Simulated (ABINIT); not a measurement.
The system is TaTiCN.

```
CELL_PARAMETERS angstrom
1.54659 0.89292 5.08477
-1.54659 0.89292 5.08477
0.00000 -1.78584 5.08477
ATOMIC_POSITIONS crystal
Ta 0.74694 0.74694 0.74694
Ti 0.25439 0.25439 0.25439
N 0.50071 0.50071 0.50071
C 0.99796 0.99796 0.99796
```

The cell comes from a database or a generator and needn't be the stable form of this composition.

* Program: ABINIT 10.8.3 (patched build)
* Task: relaxation of cell and atoms
* Functional: LDA
* Potentials or basis: JTH PAW LDA v2.0
* Cutoff: 707 eV
* k mesh: 8 × 8 × 8
* Occupations: fermi-dirac, width 0.05 eV
* Spin: no spin polarisation

At the start: pressure -14.9 GPa; volume 10.53 Å³/atom.

Task: How do energy, volume and symmetry change on relaxing?

Result: Over 7 steps the energy falls by 25.6 meV/atom and the volume is 10.01 Å³/atom (-5.0 %); space group R3m (No. 160, to 0.05 Å).

The path:
| step | energy change (eV) | largest force (eV/Å) | pressure (GPa) | volume (Å³) |
| --- | --- | --- | --- | --- |
| 1 | 0.0000 | 0.1438 | -14.89 | 42.13 |
| 2 | -0.0986 | 0.2287 | -1.19 | 40.24 |
| 3 | -0.1005 | 0.1941 | 0.09 | 40.07 |
| 4 | -0.1019 | 0.1107 | 0.56 | 39.99 |
| 5 | -0.1024 | 0.0626 | 0.30 | 40.00 |
| 6 | -0.1025 | 0.0380 | 0.04 | 40.02 |
| 7 | -0.1026 | 0.0253 | -0.08 | 40.04 |

Final structure:
```
Ta Ti N C
1.0
     1.52306    0.87934    4.98216
    -1.52306    0.87934    4.98216
     0.00000   -1.75868    4.98216
Ta Ti N C
1 1 1 1
Direct
  0.74756 0.74756 0.74756
  0.25355 0.25355 0.25355
  0.50115 0.50115 0.50115
  0.99775 0.99775 0.99775
```

The LDA cell relaxation behind this (4 atoms in its input) needed 5.8 min of wall time on 4 MPI ranks of Intel Xeon 6975P-C (Granite Rapids). Command: `mpirun --bind-to none -np 4 abinit run.abi > log 2>&1`. The host was shared with other jobs, which can slow a run.
